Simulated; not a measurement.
**Molecular dynamics of Y8H10Se8S**

input.yaml

```yaml
accuracy: low
crystal:
  lattice:
    - [7.681863, 0.0, 0.0]
    - [0.0, 7.831099, 0.0]
    - [0.0, 0.0, 18.543907]
  atoms:
    - { symbol: "Y", position: [0.0, 0.0, 0.0539261] }
    - { symbol: H, position: [0.25, 0.0, 0.1137183] }
    - { symbol: Se, position: [0.0, 0.25, 0.1735105] }
    - { symbol: "Y", position: [0.25, 0.0, 0.2333027] }
    - { symbol: H, position: [0.5, 0.0, 0.293095] }
    - { symbol: Se, position: [0.25, 0.25, 0.3528872] }
    - { symbol: "Y", position: [0.0, 0.5, 0.0539261] }
    - { symbol: H, position: [0.25, 0.5, 0.1137183] }
    - { symbol: Se, position: [0.0, 0.75, 0.1735105] }
    - { symbol: "Y", position: [0.25, 0.5, 0.2333027] }
    - { symbol: H, position: [0.5, 0.5, 0.293095] }
    - { symbol: Se, position: [0.25, 0.75, 0.3528872] }
    - { symbol: "Y", position: [0.5, 0.0, 0.0539261] }
    - { symbol: H, position: [0.75, 0.0, 0.1137183] }
    - { symbol: Se, position: [0.5, 0.25, 0.1735105] }
    - { symbol: "Y", position: [0.75, 0.0, 0.2333027] }
    - { symbol: H, position: [1.0, 0.0, 0.293095] }
    - { symbol: Se, position: [0.75, 0.25, 0.3528872] }
    - { symbol: "Y", position: [0.5, 0.5, 0.0539261] }
    - { symbol: H, position: [0.75, 0.5, 0.1137183] }
    - { symbol: Se, position: [0.5, 0.75, 0.1735105] }
    - { symbol: "Y", position: [0.75, 0.5, 0.2333027] }
    - { symbol: H, position: [1.0, 0.5, 0.293095] }
    - { symbol: Se, position: [0.75, 0.75, 0.3528872] }
    - { symbol: S, position: [0.2405083, -0.0001442, 0.5497491] }
    - { symbol: H, position: [0.2979086, 0.1591676, 0.5605343] }
    - { symbol: H, position: [0.0742648, 0.0440943, 0.5605343] }
basis:
  ecutwfc: 420.0
kpoints:
  mp_grid: { grid: [1, 1, 1] }
hamiltonian:
  xc: pbe
  dispersion: d3bj
scf:
  occupations: { method: fermi_dirac, width: 0.02 }
  lower_state_search: "off"
md:
  timestep: 0.5
  n_steps: 480
  ensemble: nve
  initial_velocities: zero
  seed: 7261
  initial_site_velocities:
    - { site: 24, velocity: [0.0, 0.0, -0.010642] }
    - { site: 25, velocity: [0.0, 0.0, -0.010642] }
    - { site: 26, velocity: [0.0, 0.0, -0.010642] }
  constraints: [{ sites: [0, 1, 6, 7, 12, 13, 18, 19] }]
```

Command:

```bash
$ dft run input.yaml --threads 2 --pin off --max-ram 5120MiB --backend cpu --events-out ev --progress --plain --runs-dir out
```

It starts from an unrelaxed structure (largest force component 1.53 eV/Å).

Output, in part (step lines):

```
md step     0: t =     0.00 fs  T =    81.4 K  F+E_penalty+E_count = -75619.02613331 eV  E_kin = 0.199988 eV  conserved = -75618.82614536 eV  (35 SCF iters)
[... lines left out ...]
```

The steps, from the saved trajectory:

```json
{"time (fs)": "0.0", "T (K)": "81", "potential energy less start (eV)": "0.000", "conserved less start (meV/atom)": "0.00"}
{"time (fs)": "8.0", "T (K)": "163", "potential energy less start (eV)": "-0.202", "conserved less start (meV/atom)": "-0.01"}
{"time (fs)": "16.0", "T (K)": "199", "potential energy less start (eV)": "-0.290", "conserved less start (meV/atom)": "-0.01"}
{"time (fs)": "24.0", "T (K)": "180", "potential energy less start (eV)": "-0.241", "conserved less start (meV/atom)": "0.00"}
{"time (fs)": "32.0", "T (K)": "317", "potential energy less start (eV)": "-0.579", "conserved less start (meV/atom)": "-0.01"}
{"time (fs)": "40.0", "T (K)": "357", "potential energy less start (eV)": "-0.678", "conserved less start (meV/atom)": "-0.01"}
{"time (fs)": "48.0", "T (K)": "378", "potential energy less start (eV)": "-0.728", "conserved less start (meV/atom)": "0.00"}
{"time (fs)": "56.0", "T (K)": "525", "potential energy less start (eV)": "-1.090", "conserved less start (meV/atom)": "-0.01"}
{"time (fs)": "64.0", "T (K)": "554", "potential energy less start (eV)": "-1.161", "conserved less start (meV/atom)": "-0.01"}
{"time (fs)": "72.0", "T (K)": "510", "potential energy less start (eV)": "-1.052", "conserved less start (meV/atom)": "0.00"}
{"time (fs)": "80.0", "T (K)": "526", "potential energy less start (eV)": "-1.093", "conserved less start (meV/atom)": "-0.01"}
{"time (fs)": "88.0", "T (K)": "368", "potential energy less start (eV)": "-0.705", "conserved less start (meV/atom)": "0.00"}
{"time (fs)": "96.0", "T (K)": "450", "potential energy less start (eV)": "-0.906", "conserved less start (meV/atom)": "-0.01"}
{"time (fs)": "104.0", "T (K)": "405", "potential energy less start (eV)": "-0.794", "conserved less start (meV/atom)": "-0.02"}
{"time (fs)": "112.0", "T (K)": "210", "potential energy less start (eV)": "-0.315", "conserved less start (meV/atom)": "0.01"}
{"time (fs)": "120.0", "T (K)": "509", "potential energy less start (eV)": "-1.051", "conserved less start (meV/atom)": "-0.02"}
{"time (fs)": "128.0", "T (K)": "692", "potential energy less start (eV)": "-1.502", "conserved less start (meV/atom)": "-0.06"}
{"time (fs)": "136.0", "T (K)": "537", "potential energy less start (eV)": "-1.119", "conserved less start (meV/atom)": "-0.02"}
{"time (fs)": "144.0", "T (K)": "706", "potential energy less start (eV)": "-1.535", "conserved less start (meV/atom)": "-0.06"}
{"time (fs)": "152.0", "T (K)": "845", "potential energy less start (eV)": "-1.876", "conserved less start (meV/atom)": "-0.03"}
{"time (fs)": "160.0", "T (K)": "753", "potential energy less start (eV)": "-1.651", "conserved less start (meV/atom)": "-0.02"}
{"time (fs)": "168.0", "T (K)": "617", "potential energy less start (eV)": "-1.317", "conserved less start (meV/atom)": "-0.01"}
{"time (fs)": "176.0", "T (K)": "573", "potential energy less start (eV)": "-1.207", "conserved less start (meV/atom)": "-0.01"}
{"time (fs)": "184.0", "T (K)": "581", "potential energy less start (eV)": "-1.228", "conserved less start (meV/atom)": "-0.01"}
{"time (fs)": "192.0", "T (K)": "497", "potential energy less start (eV)": "-1.021", "conserved less start (meV/atom)": "-0.01"}
{"time (fs)": "200.0", "T (K)": "501", "potential energy less start (eV)": "-1.031", "conserved less start (meV/atom)": "-0.03"}
{"time (fs)": "208.0", "T (K)": "506", "potential energy less start (eV)": "-1.044", "conserved less start (meV/atom)": "0.00"}
{"time (fs)": "216.0", "T (K)": "681", "potential energy less start (eV)": "-1.474", "conserved less start (meV/atom)": "-0.02"}
{"time (fs)": "224.0", "T (K)": "617", "potential energy less start (eV)": "-1.315", "conserved less start (meV/atom)": "0.00"}
{"time (fs)": "232.0", "T (K)": "567", "potential energy less start (eV)": "-1.193", "conserved less start (meV/atom)": "0.01"}
{"time (fs)": "240.0", "T (K)": "649", "potential energy less start (eV)": "-1.393", "conserved less start (meV/atom)": "-0.01"}
```

All steps were run. The conserved energy stayed within 0.072 meV per atom of its start (net change -0.0061 meV per atom), so the integration is sound. A run of 0.24 ps of so small a system gives no equilibrium averages. Limits of this set-up: coarse k mesh, thin slab, slab without dipole correction, low accuracy level.

Mean squared displacements from the first frame to the last: Y 0.01 Å², H 1.57 Å², Se 0.13 Å², S 0.93 Å².

Last frame:

```xyz
27
Lattice="7.6819 0.0000 0.0000 0.0000 7.8311 0.0000 0.0000 0.0000 18.5439" Properties=species:S:1:pos:R:3
Y 0.000 0.000 1.000
H 1.921 0.000 2.109
Se -0.020 1.968 3.134
Y 1.909 0.053 4.266
H 3.538 -0.699 5.221
Se 1.719 2.280 6.177
Y 0.000 3.916 1.000
H 1.921 3.916 2.109
Se -0.057 5.842 3.139
Y 2.051 3.897 4.174
H 3.746 3.844 5.470
Se 1.685 5.759 5.853
Y 3.841 0.000 1.000
H 5.761 0.000 2.109
Se 3.875 1.989 3.127
Y 5.817 0.015 4.278
H 7.575 0.387 5.306
Se 5.925 1.942 6.207
Y 3.841 3.916 1.000
H 5.761 3.916 2.109
Se 3.922 5.831 3.082
Y 5.752 3.861 4.338
H 7.339 5.786 6.926
Se 5.815 5.740 6.453
S 1.706 -0.070 9.241
H 2.497 0.176 8.176
H 1.748 1.260 9.543
```

Run time: 43 min on 2 threads of Arm Neoverse V1 (shared host), peak memory 0.99 GiB.
